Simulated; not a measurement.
# CH5NO2W: one molecule under many settings

Aim: run CH5NO2W under a spread of inputs, and see what each costs and gives.

The runs use an electronic-structure code, Gaussian basis; the settings change from run to run.

## 1. The relaxed structure

The geometry comes from an earlier relaxation with PBE0-D4 in a triple-zeta def2 set; it is a stationary point, not always the lowest conformer. W takes a core potential in def2 sets; no spin-orbit term is included.

SMILES `[CH3][W]([NH2])(=[O])=[O]`, 10 atoms, charge 0, spin multiplicity 1.

Atoms are counted from 1 here; the program's logs count them from 0.

Bond lengths: C1–W2 2.117 Å, C1–H6 1.093 Å, C1–H7 1.093 Å, C1–H8 1.093 Å, W2–N3 1.938 Å, W2–O4 1.708 Å, W2–O5 1.708 Å, N3–H9 1.010 Å, N3–H10 1.010 Å. Angles: W2–C1–H6 109.8°, W2–C1–H7 110.4°, W2–C1–H8 110.4°, H6–C1–H7 108.6°, H6–C1–H8 108.5°, H7–C1–H8 109.2°, C1–W2–N3 108.1°, C1–W2–O4 105.6°, C1–W2–O5 105.6°, N3–W2–O4 112.2°, N3–W2–O5 112.1°, O4–W2–O5 112.7°, W2–N3–H9 123.5°, W2–N3–H10 123.5°, H9–N3–H10 110.8°.

## 2. revPBE0/ANO-RCC-VTZP

This run has D3(BJ) dispersion.

in.yaml reads:

```yaml
crystal:
  periodic: [false, false, false]
  atoms:
    - {symbol: C, position_ang: [-1.528088, -0.299338, 0.173213]}
    - {symbol: W, position_ang: [0.304991, 0.452328, -0.572753]}
    - {symbol: N, position_ang: [1.732733, -0.210894, 0.557535]}
    - {symbol: O, position_ang: [0.424906, -0.133687, -2.172627]}
    - {symbol: O, position_ang: [0.166223, 2.153297, -0.503357]}
    - {symbol: H, position_ang: [-2.354411, 0.061837, -0.444349]}
    - {symbol: H, position_ang: [-1.528527, -1.392227, 0.150230]}
    - {symbol: H, position_ang: [-1.687883, 0.038960, 1.200337]}
    - {symbol: H, position_ang: [2.159378, 0.333823, 1.293574]}
    - {symbol: H, position_ang: [2.310679, -1.004109, 0.318207]}
basis:
  gaussian: {orbitals: ANO-RCC-VTZP}
hamiltonian: {xc: {name: revPBE0}, dispersion: d3bj}
output: {forces: true}
```

Command:

```console
> dft run in.yaml --threads 4 --pin off --events-out ev --progress --plain --max-ram 10444MiB
```

Log, shortened:

```text
Functional definition: revPBE0
  name "revPBE0"
  cite "Zhang & Yang, Phys. Rev. Lett. 80, 890 (1998) doi:10.1103/PhysRevLett.80.890"
  cite "Adamo & Barone, J. Chem. Phys. 110, 6158 (1999) doi:10.1063/1.478522"
  cite "Perdew, Burke & Ernzerhof, Phys. Rev. Lett. 77, 3865 (1996) doi:10.1103/PhysRevLett.77.3865"
[...]
2442 factors; their error is unknown
[...]
mean field -446054.11992017 eV, -16392.1865607247 hartree, gradient 2.8e-5 eV, S^2 0.000000; 0 other end points of the search recorded, 0 dependent functions left out
[...]
reference -446054.11998700 eV, -16392.1865631804 hartree; 54, 54 occupied and 240, 240 virtual orbitals, 2442 factors
Total energy: -446054.58026109 eV, -16392.2034779415 hartree
Relativity: scalar
Atom 0 at    -1.528088    -0.299338     0.173213 Å, force     0.055586     0.027464    -0.029038 eV/Å
Atom 1 at     0.304991     0.452328    -0.572753 Å, force     0.075888     0.167821    -0.217754 eV/Å
Atom 2 at     1.732733    -0.210894     0.557535 Å, force    -0.137278     0.064013    -0.108633 eV/Å
Atom 3 at     0.424906    -0.133687    -2.172627 Å, force    -0.035437     0.156165     0.415305 eV/Å
Atom 4 at     0.166223     2.153297    -0.503357 Å, force     0.032804    -0.443416    -0.022365 eV/Å
Atom 5 at    -2.354411     0.061837    -0.444349 Å, force     0.022954    -0.004293     0.008769 eV/Å
Atom 6 at    -1.528527    -1.392227     0.150230 Å, force     0.008960     0.020115    -0.003397 eV/Å
Atom 7 at    -1.687883     0.038960     1.200337 Å, force     0.011118    -0.000977    -0.019299 eV/Å
Atom 8 at     2.159378     0.333823     1.293574 Å, force    -0.014304    -0.019199    -0.030042 eV/Å
Atom 9 at     2.310679    -1.004109     0.318207 Å, force    -0.020291     0.032307     0.006454 eV/Å
Dipole moment:     0.265670    -0.499912     0.726247 e Å
```

Run time: 22 s. Hardware: 4 threads of Arm Neoverse V2, shared host; peak memory 2 GiB.

Largest force 0.445 eV/Å, dipole 4.42 D.

## 3. PBE-QIDH/def2-TZVPD

Options: density fitting with def2-universal-jkfit, the search for lower states set to full.

in.yaml, as its differences from that of step 2:

```diff
@@ -14,4 +14,5 @@
 basis:
-  gaussian: {orbitals: ANO-RCC-VTZP}
-hamiltonian: {xc: {name: revPBE0}, dispersion: d3bj}
+  gaussian: {orbitals: def2-TZVPD, fitting: {mean_field: def2-universal-jkfit}}
+hamiltonian: {xc: {name: PBE-QIDH}}
+scf: {lower_state_search: full}
 output: {forces: true}
```

Same command.

Log, shortened:

```text
Functional definition: PBE-QIDH
  name "PBE-QIDH"
  cite "Brémond, Sancho-García, Pérez-Jiménez & Adamo, J. Chem. Phys. 141, 031101 (2014) doi:10.1063/1.4890314"
  cite "Perdew, Burke & Ernzerhof, Phys. Rev. Lett. 77, 3865 (1996) doi:10.1103/PhysRevLett.77.3865"
[...]
623 factors; integrals over basis functions are off by at most 8.8e-1 eV
[...]
mean field -8509.66225870 eV, -312.7243199511 hartree, gradient 6.7e-6 eV, S^2 0.000000; 3 other end points of the search recorded, 0 dependent functions left out
4 core orbitals not correlated: weight in the atoms' cores, before any rotation towards them, 1.000 or more for the frozen orbitals, at most 0.000 for the correlated occupied ones
reference -8509.66227840 eV, -312.7243206751 hartree; 20, 20 occupied and 218, 218 virtual orbitals, 623 factors
second order -41.32971292 eV of doubles, -0.00000000 eV of singles
[...]
Atom 0 at    -1.528088    -0.299338     0.173213 Å, force    -0.115572    -0.020453     0.010142 eV/Å
Atom 1 at     0.304991     0.452328    -0.572753 Å, force     0.010779    -0.290165     0.399535 eV/Å
Atom 2 at     1.732733    -0.210894     0.557535 Å, force     0.101404     0.005857     0.008035 eV/Å
Atom 3 at     0.424906    -0.133687    -2.172627 Å, force     0.013205    -0.062141    -0.302778 eV/Å
Atom 4 at     0.166223     2.153297    -0.503357 Å, force    -0.028012     0.306153    -0.033959 eV/Å
Atom 5 at    -2.354411     0.061837    -0.444349 Å, force     0.085833    -0.043353     0.071492 eV/Å
Atom 6 at    -1.528527    -1.392227     0.150230 Å, force     0.005995     0.123992     0.001394 eV/Å
Atom 7 at    -1.687883     0.038960     1.200337 Å, force     0.023661    -0.035970    -0.116499 eV/Å
Atom 8 at     2.159378     0.333823     1.293574 Å, force    -0.039554    -0.071693    -0.076292 eV/Å
Atom 9 at     2.310679    -1.004109     0.318207 Å, force    -0.057739     0.087773     0.038929 eV/Å
Dipole moment:     0.275165    -0.463186     0.677400 e Å
```

Run time: 14 s. Hardware: 4 threads of Arm Neoverse V2, shared host; peak memory 0.63 GiB.

Largest force 0.494 eV/Å, dipole 4.16 D.

## 4. B2PLYP/def2-TZVP

This run has finite nuclei.

in.yaml, as its differences from that of step 3:

```diff
@@ -14,5 +14,3 @@
 basis:
-  gaussian: {orbitals: def2-TZVPD, fitting: {mean_field: def2-universal-jkfit}}
-hamiltonian: {xc: {name: PBE-QIDH}}
-scf: {lower_state_search: full}
-output: {forces: true}
+  gaussian: {orbitals: def2-TZVP, nuclear_model: gaussian}
+hamiltonian: {xc: {name: B2PLYP}}
```

Launched as before.

Log, shortened:

```text
Functional definition: B2PLYP
  name "B2PLYP"
  cite "Grimme, J. Chem. Phys. 124, 034108 (2006) doi:10.1063/1.2148954"
  cite "Becke, Phys. Rev. A 38, 3098 (1988) doi:10.1103/PhysRevA.38.3098"
  cite "Lee, Yang & Parr, Phys. Rev. B 37, 785 (1988) doi:10.1103/PhysRevB.37.785"
[...]
1423 factors; integrals over basis functions are off by at most 1.2e-3 eV
[...]
mean field -8515.09743766 eV, -312.9240590935 hartree, gradient 7.4e-6 eV, S^2 0.000000; 0 other end points of the search recorded, 0 dependent functions left out
4 core orbitals not correlated: weight in the atoms' cores, before any rotation towards them, 1.000 or more for the frozen orbitals, at most 0.000 for the correlated occupied ones
reference -8515.09760402 eV, -312.9240652074 hartree; 20, 20 occupied and 170, 170 virtual orbitals, 1423 factors
second order -44.63477021 eV of doubles, -0.00000000 eV of singles
Total energy: -8527.14899198 eV, -313.3669455462 hartree
```

Run time: 3.5 s. Hardware: 4 threads of Arm Neoverse V2, shared host; peak memory 0.49 GiB.

## 5. PBEsol/def2-TZVPP

Set apart from the defaults: multiplicity 3, restricted open-shell orbitals.

in.yaml, as its differences from that of step 4:

```diff
@@ -14,3 +14,5 @@
 basis:
-  gaussian: {orbitals: def2-TZVP, nuclear_model: gaussian}
-hamiltonian: {xc: {name: B2PLYP}}
+  gaussian: {orbitals: def2-TZVPP}
+magnetization: {spin_polarized: false, initial_magnetization: 2}
+hamiltonian: {xc: {name: PBEsol}}
+output: {forces: true}
```

Launched as before.

Log, shortened:

```text
Functional definition: PBEsol
  name "PBEsol"
  cite "Perdew et al., Phys. Rev. Lett. 100, 136406 (2008) doi:10.1103/PhysRevLett.100.136406"
  cite "Perdew, Burke & Ernzerhof, Phys. Rev. Lett. 77, 3865 (1996) doi:10.1103/PhysRevLett.77.3865"
  parent pbesol
[...]
1267 factors; their error is unknown
[...]
mean field -8498.27051278 eV, -312.3056810102 hartree, gradient 3.3e-6 eV, S^2 2.000000; 11 other end points of the search recorded, 0 dependent functions left out
[...]
reference -8498.27055850 eV, -312.3056826903 hartree; 25, 23 occupied and 225, 227 virtual orbitals, 1267 factors
Total energy: -8498.27055850 eV, -312.3056826903 hartree
Atom 0 at    -1.528088    -0.299338     0.173213 Å, force    -0.615118     0.013411     0.187546 eV/Å
Atom 1 at     0.304991     0.452328    -0.572753 Å, force    -2.607011     0.940532    -0.089042 eV/Å
Atom 2 at     1.732733    -0.210894     0.557535 Å, force     2.169542    -0.940822     1.446643 eV/Å
Atom 3 at     0.424906    -0.133687    -2.172627 Å, force     0.580673    -1.737509    -2.802985 eV/Å
Atom 4 at     0.166223     2.153297    -0.503357 Å, force    -0.084984     2.098416     0.777258 eV/Å
Atom 5 at    -2.354411     0.061837    -0.444349 Å, force    -0.354853     0.145670    -0.243257 eV/Å
Atom 6 at    -1.528527    -1.392227     0.150230 Å, force     0.248890    -0.384376    -0.044418 eV/Å
Atom 7 at    -1.687883     0.038960     1.200337 Å, force     0.059620     0.107369     0.339915 eV/Å
Atom 8 at     2.159378     0.333823     1.293574 Å, force     0.302997     0.191520     0.371432 eV/Å
Atom 9 at     2.310679    -1.004109     0.318207 Å, force     0.300245    -0.434211     0.056908 eV/Å
Dipole moment:     0.365160    -0.520191     0.657637 e Å
```

It took 27 s on 4 threads of Arm Neoverse V2, shared host; peak memory 0.86 GiB.

Largest force 3.349 eV/Å, dipole 4.39 D.

## 6. B2PLYP/def2-SVP

Options: multiplicity 3.

in.yaml, as its differences from that of step 5:

```diff
@@ -14,5 +14,5 @@
 basis:
-  gaussian: {orbitals: def2-TZVPP}
-magnetization: {spin_polarized: false, initial_magnetization: 2}
-hamiltonian: {xc: {name: PBEsol}}
+  gaussian: {orbitals: def2-SVP}
+magnetization: {spin_polarized: true, initial_magnetization: 2}
+hamiltonian: {xc: {name: B2PLYP}}
 output: {forces: true}
```

The command is unchanged.

Log, shortened:

```text
Functional definition: B2PLYP
  name "B2PLYP"
  cite "Grimme, J. Chem. Phys. 124, 034108 (2006) doi:10.1063/1.2148954"
  cite "Becke, Phys. Rev. A 38, 3098 (1988) doi:10.1103/PhysRevA.38.3098"
  cite "Lee, Yang & Parr, Phys. Rev. B 37, 785 (1988) doi:10.1103/PhysRevB.37.785"
[...]
1121 factors; integrals over basis functions are off by at most 1.2e-3 eV
[...]
mean field -8501.99887317 eV, -312.4426957271 hartree, gradient 1.3e-6 eV, S^2 2.088937; 14 other end points of the search recorded, 0 dependent functions left out
4 core orbitals not correlated: weight in the atoms' cores, before any rotation towards them, 1.000 or more for the frozen orbitals, at most 0.000 for the correlated occupied ones
reference -8501.99906879 eV, -312.4427029160 hartree; 21, 19 occupied and 88, 90 virtual orbitals, 1121 factors
second order -34.38545744 eV of doubles, -0.00000000 eV of singles
[...]
Atom 0 at    -1.528088    -0.299338     0.173213 Å, force     0.322876     0.002195     0.049975 eV/Å
Atom 1 at     0.304991     0.452328    -0.572753 Å, force    -0.123896    -4.349103     6.004082 eV/Å
Atom 2 at     1.732733    -0.210894     0.557535 Å, force    -0.262260     0.128791    -0.230532 eV/Å
Atom 3 at     0.424906    -0.133687    -2.172627 Å, force     0.427229    -1.289296    -5.907157 eV/Å
Atom 4 at     0.166223     2.153297    -0.503357 Å, force    -0.405448     5.984533    -0.575304 eV/Å
Atom 5 at    -2.354411     0.061837    -0.444349 Å, force    -0.203828     0.108656    -0.180271 eV/Å
Atom 6 at    -1.528527    -1.392227     0.150230 Å, force    -0.132081    -0.351362     0.047988 eV/Å
Atom 7 at    -1.687883     0.038960     1.200337 Å, force    -0.176969     0.036759     0.333042 eV/Å
Atom 8 at     2.159378     0.333823     1.293574 Å, force     0.249972     0.120798     0.411980 eV/Å
Atom 9 at     2.310679    -1.004109     0.318207 Å, force     0.304406    -0.391973     0.046197 eV/Å
Dipole moment:     0.324448    -0.265394     0.412991 e Å
```

It took 27 s on 4 threads of Arm Neoverse V2, shared host.

Largest force 7.415 eV/Å, dipole 2.83 D, ⟨S²⟩ 2.089.

## 7. B2PLYP/def2-TZVP

in.yaml, as its differences from that of step 6:

```diff
@@ -14,5 +14,3 @@
 basis:
-  gaussian: {orbitals: def2-SVP}
-magnetization: {spin_polarized: true, initial_magnetization: 2}
+  gaussian: {orbitals: def2-TZVP}
 hamiltonian: {xc: {name: B2PLYP}}
-output: {forces: true}
```

Launched as before.

Log, shortened:

```text
Functional definition: B2PLYP
  name "B2PLYP"
  cite "Grimme, J. Chem. Phys. 124, 034108 (2006) doi:10.1063/1.2148954"
  cite "Becke, Phys. Rev. A 38, 3098 (1988) doi:10.1103/PhysRevA.38.3098"
  cite "Lee, Yang & Parr, Phys. Rev. B 37, 785 (1988) doi:10.1103/PhysRevB.37.785"
[...]
1423 factors; integrals over basis functions are off by at most 1.2e-3 eV
[...]
mean field -8515.09842349 eV, -312.9240953224 hartree, gradient 7.4e-6 eV, S^2 0.000000; 0 other end points of the search recorded, 0 dependent functions left out
4 core orbitals not correlated: weight in the atoms' cores, before any rotation towards them, 1.000 or more for the frozen orbitals, at most 0.000 for the correlated occupied ones
reference -8515.09858986 eV, -312.9241014363 hartree; 20, 20 occupied and 170, 170 virtual orbitals, 1423 factors
second order -44.63477092 eV of doubles, -0.00000000 eV of singles
Total energy: -8527.14997801 eV, -313.3669817821 hartree
```

It took 3.4 s on 4 threads of Arm Neoverse V2, shared host.

## 8. MP2/def2-TZVPP

This run has a grid of angular degree 11, high accuracy.

in.yaml, as its differences from that of step 7:

```diff
@@ -14,3 +14,5 @@
 basis:
-  gaussian: {orbitals: def2-TZVP}
-hamiltonian: {xc: {name: B2PLYP}}
+  gaussian: {orbitals: def2-TZVPP, final_grid: {core_spheres: 5, valence_spheres: 4, degree: 11}}
+hamiltonian: {xc: {name: HF}}
+correlation: {method: mp2}
+accuracy: high
```

The command is unchanged.

Log:

```text
Functional definition: HF
  name "HF"
  cite "Fock, Z. Phys. 61, 126 (1930) doi:10.1007/BF01340294"
  parent pbe
  exchange = exact_x
  correlation = 0
4420 factors; integrals over basis functions are off by at most 5.8e-8 eV
mean field evaluation 1: about -8466.1487 eV, gradient 8.0e1 eV
mean field evaluation 2: about -8466.3165 eV, gradient 8.0e1 eV
mean field evaluation 4: about -8477.6985 eV, gradient 1.1e1 eV
mean field evaluation 8: about -8477.9959 eV, gradient 1.3e0 eV
mean field evaluation 16: about -8478.0004 eV, gradient 5.0e-6 eV
mean field -8478.00044158 eV, -311.5607696328 hartree, gradient 6.4e-8 eV, S^2 0.000000; 0 other end points of the search recorded, 0 dependent functions left out
4 core orbitals not correlated: weight in the atoms' cores, before any rotation towards them, 1.000 or more for the frozen orbitals, at most 0.000 for the correlated occupied ones
reference -8478.00044158 eV, -311.5607696328 hartree; 20, 20 occupied and 226, 226 virtual orbitals, 4420 factors
second order -37.91386635 eV of doubles, -0.00000000 eV of singles
Total energy: -8515.91430793 eV, -312.9540785223 hartree
```

Run time: 12 s. Hardware: 4 threads of Arm Neoverse V2, shared host; peak memory 1.7 GiB.

## 9. wB97M-V/def2-TZVPD

in.yaml, as its differences from that of step 8:

```diff
@@ -14,5 +14,3 @@
 basis:
-  gaussian: {orbitals: def2-TZVPP, final_grid: {core_spheres: 5, valence_spheres: 4, degree: 11}}
-hamiltonian: {xc: {name: HF}}
-correlation: {method: mp2}
-accuracy: high
+  gaussian: {orbitals: def2-TZVPD}
+hamiltonian: {xc: {name: wB97M-V}}
```

Same command.

Log, shortened:

```text
Functional definition: wB97M-V
  name "wB97M-V"
  cite "Mardirossian & Head-Gordon, J. Chem. Phys. 144, 214110 (2016) doi:10.1063/1.4952647"
  cite "Becke, J. Chem. Phys. 107, 8554 (1997) doi:10.1063/1.475007"
  cite "Vydrov & Van Voorhis, J. Chem. Phys. 133, 244103 (2010) doi:10.1063/1.3521275"
  # Of w^i u^j: cxij and so on, Table III.
[...]
  gx(w, u) = 1 - cx + cx01*u + cx10*w
  gss(w, u) = css00 + css04*u^4 + css10*w + css20*w^2 + css43*w^4*u^3
  gos(w, u) = cos00 + cos10*w + (cos20 + cos21*u)*w^2 + (cos60 + cos61*u)*w^6
[...]
      + integral(e_c_pw_mod_opposite_spin*gos(b97_w_opposite, b97_u_opposite)) + vv10(b, c)
1362 factors; their error is unknown
449 factors; integrals over basis functions are off by at most 2.2e-5 eV
[...]
mean field -8530.36508556 eV, -313.4851348053 hartree, gradient 6.7e-5 eV, S^2 0.000000; 0 other end points of the search recorded, 0 dependent functions left out
reference -8530.36516442 eV, -313.4851377032 hartree; 24, 24 occupied and 218, 218 virtual orbitals, 1362 factors
Total energy: -8530.36516442 eV, -313.4851377032 hartree
```

Run time: 9 s. Hardware: 4 threads of Arm Neoverse V2, shared host; peak memory 0.73 GiB.

## 10. B3LYP5/def2-TZVPP

Options: charge -1, multiplicity 2.

in.yaml, as its differences from that of step 9:

```diff
@@ -14,3 +14,5 @@
 basis:
-  gaussian: {orbitals: def2-TZVPD}
-hamiltonian: {xc: {name: wB97M-V}}
+  gaussian: {orbitals: def2-TZVPP}
+total_charge: -1
+magnetization: {spin_polarized: true, initial_magnetization: 1}
+hamiltonian: {xc: {name: B3LYP5}}
```

The command is unchanged.

Log, shortened:

```text
Functional definition: B3LYP5
  name "B3LYP5"
  cite "Stephens, Devlin, Chabalowski & Frisch, J. Phys. Chem. 98, 11623 (1994) doi:10.1021/j100096a001"
  cite "Becke, Phys. Rev. A 38, 3098 (1988) doi:10.1103/PhysRevA.38.3098"
  cite "Lee, Yang & Parr, Phys. Rev. B 37, 785 (1988) doi:10.1103/PhysRevB.37.785"
  cite "Vosko, Wilk & Nusair, Can. J. Phys. 58, 1200 (1980) doi:10.1139/p80-159"
[...]
1312 factors; their error is unknown
[...]
mean field -8531.19894596 eV, -313.5157786098 hartree, gradient 1.8e-5 eV, S^2 0.752968; 5 other end points of the search recorded, 0 dependent functions left out
reference -8531.19923402 eV, -313.5157891958 hartree; 25, 24 occupied and 225, 226 virtual orbitals, 1312 factors
Total energy: -8531.19923402 eV, -313.5157891958 hartree
```

It took 10 s on 4 threads of Arm Neoverse V2, shared host; peak memory 0.82 GiB.

⟨S²⟩ 0.753.

## 11. All runs side by side

```csv
level,charge,multiplicity,geometry,functions,energy (eV),time
revPBE0/ANO-RCC-VTZP,0,1,relaxed,294,-446054.580,22 s
PBE-QIDH/def2-TZVPD,0,1,relaxed,242,-8523.439,14 s
B2PLYP/def2-TZVP,0,1,relaxed,194,-8527.149,3.5 s
PBEsol/def2-TZVPP,0,3,relaxed,250,-8498.271,27 s
B2PLYP/def2-SVP,0,3,relaxed,113,-8511.283,27 s
B2PLYP/def2-TZVP,0,1,relaxed,194,-8527.150,3.4 s
MP2/def2-TZVPP,0,1,relaxed,250,-8515.914,12 s
wB97M-V/def2-TZVPD,0,1,relaxed,242,-8530.365,9 s
B3LYP5/def2-TZVPP,-1,2,relaxed,250,-8531.199,10 s
```

## 12. Results

| quantity | value |
| --- | --- |
| runs | 9 |
| quickest | B2PLYP/def2-TZVP, 3.4 s |
| slowest | B2PLYP/def2-SVP, 27 s |
| spread of total energies, same state and geometry | 437538.7 eV |
| dipole, same state and geometry | 4.16 to 4.42 D |

Run time spans a factor of 8, from B2PLYP/def2-TZVP to B2PLYP/def2-SVP. The jobs differ in tasks and options as well as level. Total energies at one charge and spin differ by 437539 eV between levels, so only differences within one level mean anything. Some of these runs are scalar-relativistic and others not, which shifts the totals of all-electron atoms past neon by eV; core potentials, where a basis has them, take the core out of the total altogether. At the PBE0-D4/def2-TZVP geometry and in the same state, runs without warnings or point charges leave forces up to 0.49 eV/Å (PBE-QIDH/def2-TZVPD).
